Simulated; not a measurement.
# Sn2Pt: squeezing one contact, part 2 of 2

Aim: change the length of one contact in Sn2Pt (Sn1–Pt3) by moving its two atoms, all else held, and follow energy and force. Methods of the runs shown: LAPW, crystal datasets and norm-conserving. Companion runs by PAW are cited. Its runs: the reference run (LAPW); shortest bond scaled by 1 (crystal datasets); shortest bond scaled by 0.94 (LAPW); shortest bond scaled by 0.88 (LAPW and crystal datasets); shortest bond scaled by 0.7 (LAPW and norm-conserving); shortest bond scaled by 0.64 (LAPW).

DFT PBE; a database cell (COD). «Crystal datasets» are all-electron PAW datasets made for this crystal. Earlier steps stand in the parts before.

## Step 6: Shortest bond scaled by 0.88, crystal datasets

The COD entry's cell or inner coordinates are ideal or old and differ from later refinements, so a difference from it is no clean test against experiment.

File input.yaml:

```yaml
crystal:
  lattice:
    - [0.0, 3.2125, 3.2125]
    - [3.2125, 0.0, 3.2125]
    - [3.2125, 3.2125, 0.0]
  atoms:
    - { symbol: Sn, position: [0.235, 0.235, 0.235] }
    - { symbol: Sn, position: [0.75, 0.75, 0.75] }
    - { symbol: Pt, position: [0.015, 0.015, 0.015] }
kpoints:
  mp_grid: { grid: [8, 8, 8] }
scf:
  occupations: { method: fermi_dirac, width: 0.05 }
hamiltonian:
  xc: pbe
  pseudopotentials: { kind: all_electron, datasets: crystal }
output:
  forces: true
  stress: true
  eigenvalues: true
  efg: { contact_densities: true }
```

Started as:

```console
> dft run input.yaml --threads 1 --pin off --max-ram 3072MiB --backend cpu --events-out ev --progress --plain --runs-dir out
```

Output (excerpt; [...] marks lines left out):

```text
[...]
band count auto-derived: 25 (N_el = 38.0; filled up to band 19; 23 by the electrons, moments and atoms)
Sn, Pt: output.efg is read without spin–orbit coupling, which moves field gradients at and beside such atoms by some per cent and up to a factor of two; PAW files take it under magnetization.noncollinear and magnetization.spin_orbit
[...]
Pseudopotentials: kind: all_electron
Pseudopotential: Sn, paw, valence charge 22, recommended cutoff 360 eV (normal), Koelling and Harmon's equation, gaussian nucleus
Pseudopotential: Pt, paw, valence charge 18, recommended cutoff 360 eV (normal), Koelling and Harmon's equation, gaussian nucleus
Functional definition: PBE
[...]
Crystal: 3 atoms, lattice volume = 66.307 Å³
Basis set: ecut = 360 eV, 965 PW (Γ), exchange–correlation on 60×60×60 points (8 copies of the dense FFT grid, shifted against one another)
[...]
  atom   3  Pt    -1.84883767    -1.84883767    -1.84883767
[...]
--- Stress (GPa, compression-positive) ---
       10.136224       4.118123       4.118123
        4.118123      10.136224       4.118123
        4.118123       4.118123      10.136224
  P = ⅓ Tr σ = 10.1362 GPa (101.362 kbar)
  It holds what live shells' own plane waves past their cutoff add
--- PAW observables at the nuclei: V_zz in 10²¹ V/m², potentials from the cell's mean, atoms counted from 1 ---
  atom   1  Sn V_zz =   -18.421131   η = 0.0000   by run symmetry: allowed
            electrostatic potential = -8178.787408 V   contact ρ = 1236289.557399 e/Å³
  atom   2  Sn V_zz =    +7.037982   η = 0.0000   by run symmetry: allowed
            electrostatic potential = -8178.780063 V   contact ρ = 1236288.055689 e/Å³
  atom   3  Pt V_zz =    -1.952114   η = 0.0000   by run symmetry: allowed
            electrostatic potential = -16118.225247 V   contact ρ = 12077647.886706 e/Å³
--- Band table (eV; the first three rows and the last of 65) ---
[... band rows left out ...]
[...]
```

It took 22 s on 1 thread of Intel Xeon 6975P-C (Granite Rapids), shared host; peak memory 1 GiB.

Result: pressure 10.14 GPa; no gap; largest force 3.284 eV/Å; Vzz Sn1 -18.42 (η = 0.00), Sn2 7.04 (η = 0.00), Pt3 -1.95 (η = 0.00) (10²¹ V/m²).

## Step 7: Shortest bond scaled by 0.7, LAPW

File input.yaml:

```yaml
crystal:
  lattice:
    - [0.0, 3.2125, 3.2125]
    - [3.2125, 0.0, 3.2125]
    - [3.2125, 3.2125, 0.0]
  atoms:
    - { symbol: Sn, position: [0.2125, 0.2125, 0.2125] }
    - { symbol: Sn, position: [0.75, 0.75, 0.75] }
    - { symbol: Pt, position: [0.0375, 0.0375, 0.0375] }
kpoints:
  mp_grid: { grid: [8, 8, 8] }
scf:
  occupations: { method: fermi_dirac, width: 0.05 }
hamiltonian:
  xc: pbe
  pseudopotentials: { kind: all_electron, lapw: { basis_error: 0.001 } }
output:
  forces: true
  stress: true
  eigenvalues: true
  populations: true
```

Started as:

```console
> dft run input.yaml --threads 1 --pin off --max-ram 3072MiB --backend cpu --events-out ev --progress --plain --runs-dir out
```

Output (excerpt; [...] marks lines left out):

```text
Sn: projections on atomic orbitals take those of the free atom 1s2 2s2 2p6 3s2 3p6 3d10 4s2 4p6 4d10 5s2 5p2, of charge +0.00 (hamiltonian.pseudopotentials.projection_atoms)
Pt: projections on atomic orbitals take those of the free atom 1s2 2s2 2p6 3s2 3p6 3d10 4s2 4p6 4d10 4f14 5s2 5p6 5d9 6s1, of charge +0.00 (hamiltonian.pseudopotentials.projection_atoms)
LAPW: plane waves up to 12.733 Å⁻¹, error target 1.0e-3 eV per atom; small_component_spin mean_spin; Sn in spheres of 0.953 Å, 40 of its electrons in bands, Dirac shells []; Pt in spheres of 0.995 Å, 50 of its electrons in bands, Dirac shells []
[...]
Pseudopotentials: kind: all_electron
Pseudopotential: Sn, LAPW, valence charge 40, Koelling and Harmon's equation, gaussian nucleus
Pseudopotential: Pt, LAPW, valence charge 50, Koelling and Harmon's equation, gaussian nucleus
Functional definition: PBE
[...]
SCF iter   8: F=-837131.215865 eV  HF=-837131.215865 eV  |F-HF|=3.27e-8  |Δ(HF+E_count)|=   5.87e-7  Δρ=1.11e-5  dr2=9.35e-8  ethr=3.14e-9  ⟨swp⟩=3.0  Hψ=14524  notcnv=0
[...]
SCF converged after 8 iterations
Free energy (F): -837131.215865 eV
[...]
E sigma→0 (E₀):  -837131.210522 eV
Entropy (-TS):   -0.010687 eV (-3.562 meV/atom)
Fermi energy:    18.261802 eV
[...]
--- Forces (eV/Å), atoms counted from 1 ---
  atom   1  Sn    15.81844440    15.81844440    15.81844440
  atom   2  Sn    -0.24869265    -0.24869265    -0.24869265
  atom   3  Pt   -15.56969083   -15.56969083   -15.56969083
[...]
--- Stress (GPa, compression-positive) ---
       49.532140      38.198368      38.198368
       38.198368      49.532140      38.198368
       38.198368      38.198368      49.532140
  P = ⅓ Tr σ = 49.5321 GPa (495.321 kbar)
--- Band table (eV; the first three rows and the last of 65) ---
[...]
--- Löwdin populations: 3 sites ---
  site symbol       q [e]
     0     Sn     49.9301
     1     Sn     50.0520
     2     Pt     77.8154
  spilling = 0.001138 (of n_electrons = 178.000000)
```

Run time: 3.2 min. Hardware: 1 thread of Intel Xeon 6975P-C (Granite Rapids), shared host; peak memory 1.2 GiB.

This run gives: pressure 49.53 GPa; no gap; largest force 27.398 eV/Å.

## Step 8: Shortest bond scaled by 0.7, norm-conserving

Changes to input.yaml since step 7:

```diff
@@ -15,3 +15,3 @@
   xc: pbe
-  pseudopotentials: { kind: all_electron, lapw: { basis_error: 0.001 } }
+  pseudopotentials: { kind: nc }
 output:
```

Started as:

```console
> dft run input.yaml --threads 1 --pin off --max-ram 3072MiB --backend cpu --events-out ev --progress --plain --runs-dir out
```

Output (excerpt; [...] marks lines left out):

```text
[...]
Pseudopotentials: kind: nc
Pseudopotential: Sn, nc, valence charge 14, recommended cutoff 979.609905 eV (normal), Sn.nc.paw
Pseudopotential: Pt, nc, valence charge 18, recommended cutoff 1142.878222 eV (normal), Pt.nc.paw
Functional definition: PBE
[...]
Crystal: 3 atoms, lattice volume = 66.307 Å³
Basis set: ecut = 1142.878222 eV, 5817 PW (Γ), exchange–correlation on 108×108×108 points (8 copies of the dense FFT grid, shifted against one another)
Bands: 28, of which v1, the nominal top of the filled ones, is band 23 counted from 1 (22 counted from 0)
Symmetry: 6 space group operations
Space group: R3m (ITA 160), of the structure as read, at distance tolerance 4.0e-5 Å
k-points: 65 of 512 (time reversal used)
[...]
SCF iter   1: F=—  HF=-7962.196280 eV  |F-HF|=—  |Δ(HF+E_count)|=         —  Δρ=6.77e-2  dr2=3.40e0  ethr=3.10e-3  ⟨swp⟩=15.0  Hψ=14803  notcnv=0
[...]
SCF iter   9: F=-7961.368059 eV  HF=-7961.368059 eV  |F-HF|=1.25e-8  |Δ(HF+E_count)|=   2.92e-8  Δρ=5.79e-6  dr2=4.01e-8  ethr=2.17e-10  ⟨swp⟩=15.8  Hψ=15762  notcnv=0
[...]
SCF converged after 9 iterations
Free energy (F): -7961.368059 eV
[...]
E sigma→0 (E₀):  -7961.362684 eV
Entropy (-TS):   -0.010751 eV (-3.584 meV/atom)
Fermi energy:    14.802459 eV
[...]
--- Forces (eV/Å), atoms counted from 1 ---
  atom   1  Sn    16.00106230    16.00106230    16.00106230
  atom   2  Sn    -0.24805145    -0.24805145    -0.24805145
  atom   3  Pt   -15.75300118   -15.75300118   -15.75300118
[...]
--- Stress (GPa, compression-positive) ---
       50.117803      38.679546      38.679546
       38.679546      50.117803      38.679546
       38.679546      38.679546      50.117803
  P = ⅓ Tr σ = 50.1178 GPa (501.178 kbar)
--- Band table (eV; the first three rows and the last of 65) ---
[... band rows left out ...]
[...]
--- Löwdin populations: 3 sites ---
  site symbol       q [e]
     0     Sn     13.9538
     1     Sn     14.0506
     2     Pt     17.6962
  spilling = 0.006510 (of n_electrons = 46.000000)
```

Wall time 35 s (1 thread of Intel Xeon 6975P-C (Granite Rapids), shared host); peak memory 0.61 GiB.

Read from it: pressure 50.12 GPa; no gap; largest force 27.715 eV/Å.

## Step 9: Shortest bond scaled by 0.64, LAPW

File input.yaml:

```yaml
crystal:
  lattice:
    - [0.0, 3.2125, 3.2125]
    - [3.2125, 0.0, 3.2125]
    - [3.2125, 3.2125, 0.0]
  atoms:
    - { symbol: Sn, position: [0.205, 0.205, 0.205] }
    - { symbol: Sn, position: [0.75, 0.75, 0.75] }
    - { symbol: Pt, position: [0.045, 0.045, 0.045] }
kpoints:
  mp_grid: { grid: [8, 8, 8] }
scf:
  occupations: { method: fermi_dirac, width: 0.05 }
hamiltonian:
  xc: pbe
  pseudopotentials: { kind: all_electron, lapw: { basis_error: 0.001 } }
output:
  forces: true
  stress: true
  eigenvalues: true
  populations: true
```

Started as:

```console
> dft run input.yaml --threads 1 --pin off --max-ram 3072MiB --backend cpu --events-out ev --progress --plain --runs-dir out
```

Output (excerpt; [...] marks lines left out):

```text
Sn: projections on atomic orbitals take those of the free atom 1s2 2s2 2p6 3s2 3p6 3d10 4s2 4p6 4d10 5s2 5p2, of charge +0.00 (hamiltonian.pseudopotentials.projection_atoms)
Pt: projections on atomic orbitals take those of the free atom 1s2 2s2 2p6 3s2 3p6 3d10 4s2 4p6 4d10 4f14 5s2 5p6 5d9 6s1, of charge +0.00 (hamiltonian.pseudopotentials.projection_atoms)
LAPW: plane waves up to 14.112 Å⁻¹, error target 1.0e-3 eV per atom; small_component_spin mean_spin; Sn in spheres of 0.861 Å, 40 of its electrons in bands, Dirac shells []; Pt in spheres of 0.919 Å, 50 of its electrons in bands, Dirac shells []
[...]
Pseudopotentials: kind: all_electron
Pseudopotential: Sn, LAPW, valence charge 40, Koelling and Harmon's equation, gaussian nucleus
Pseudopotential: Pt, LAPW, valence charge 50, Koelling and Harmon's equation, gaussian nucleus
Functional definition: PBE
[...]
SCF iter   8: F=-837124.766127 eV  HF=-837124.766127 eV  |F-HF|=1.75e-8  |Δ(HF+E_count)|=   2.33e-7  Δρ=8.91e-6  dr2=4.91e-8  ethr=6.82e-10  ⟨swp⟩=3.0  Hψ=14383  notcnv=0
[...]
SCF converged after 8 iterations
Free energy (F): -837124.766127 eV
[...]
E sigma→0 (E₀):  -837124.760060 eV
Entropy (-TS):   -0.012134 eV (-4.045 meV/atom)
Fermi energy:    18.252100 eV
[...]
--- Forces (eV/Å), atoms counted from 1 ---
  atom   1  Sn    30.74024212    30.74024212    30.74024212
  atom   2  Sn    -0.38000939    -0.38000939    -0.38000939
  atom   3  Pt   -30.36017491   -30.36017491   -30.36017491
[...]
--- Stress (GPa, compression-positive) ---
       85.233277      70.910982      70.910982
       70.910982      85.233277      70.910982
       70.910982      70.910982      85.233277
  P = ⅓ Tr σ = 85.2333 GPa (852.333 kbar)
--- Band table (eV; the first three rows and the last of 65) ---
[...]
--- Löwdin populations: 3 sites ---
  site symbol       q [e]
     0     Sn     49.8722
     1     Sn     50.0707
     2     Pt     77.8438
  spilling = 0.001198 (of n_electrons = 178.000000)
```

Run time: 5 min. Hardware: 1 thread of Intel Xeon 6975P-C (Granite Rapids), shared host; peak memory 1.6 GiB.

Result: pressure 85.23 GPa; no gap; largest force 53.244 eV/Å.

## Step 10: All runs together

Rows by PAW come from runs of the same series that aren't printed here.

Force along the bond: half the difference of the two atoms' forces, positive where it pushes them apart.

```
                         method  length (Å)  F from the given length (eV/cell)  force along the bond (eV/Å)  pressure (GPa)  largest force (eV/Å)
                           LAPW       1.781                             12.693                       52.915           85.23                53.244
                           LAPW       1.947                              6.243                       27.183           49.53                27.398
                           LAPW       2.448                              0.451                        3.242           10.14                 3.283
                           LAPW       2.615                              0.094                        1.216            7.08                 1.230
                           LAPW       2.782                              0.000                        0.000            6.27                 0.000
                            PAW       1.781                             12.774                       53.896           86.64                54.225
                            PAW       1.947                              6.254                       27.310           49.75                27.526
                            PAW       2.448                              0.451                        3.244           10.15                 3.284
                            PAW       2.615                              0.094                        1.218            7.10                 1.231
                            PAW       2.782                              0.000                        0.000            6.29                 0.000
PAW (partial_waves polarizable)       1.781                                  –                       53.822           86.53                54.151
               crystal datasets       2.448                                  –                        3.243           10.14                 3.284
               crystal datasets       2.782                                  –                        0.000            6.27                 0.000
                norm-conserving       1.947                                  –                       27.500           50.12                27.715
```

## Step 11: What came out

The summary covers parts 1 to 2.

```
                                                                          quantity       value
                           force along the bond, positive apart, at 1.781 Å (LAPW)  52.91 eV/Å
                            force along the bond, positive apart, at 1.781 Å (PAW)  53.90 eV/Å
force along the bond, positive apart, at 1.781 Å (PAW (partial_waves polarizable))  53.82 eV/Å
```

**Reading.** At 1.78 Å the force along the bond is 52.91 eV/Å by LAPW, and the energy stands 12.69 eV over the given length. PAW's force differs from LAPW's by at most 981 meV/Å, at 1.78 Å. Spin-orbit coupling is left out, though the cell holds Pt; in elements this heavy it can shift bands and gaps by tenths of an eV.
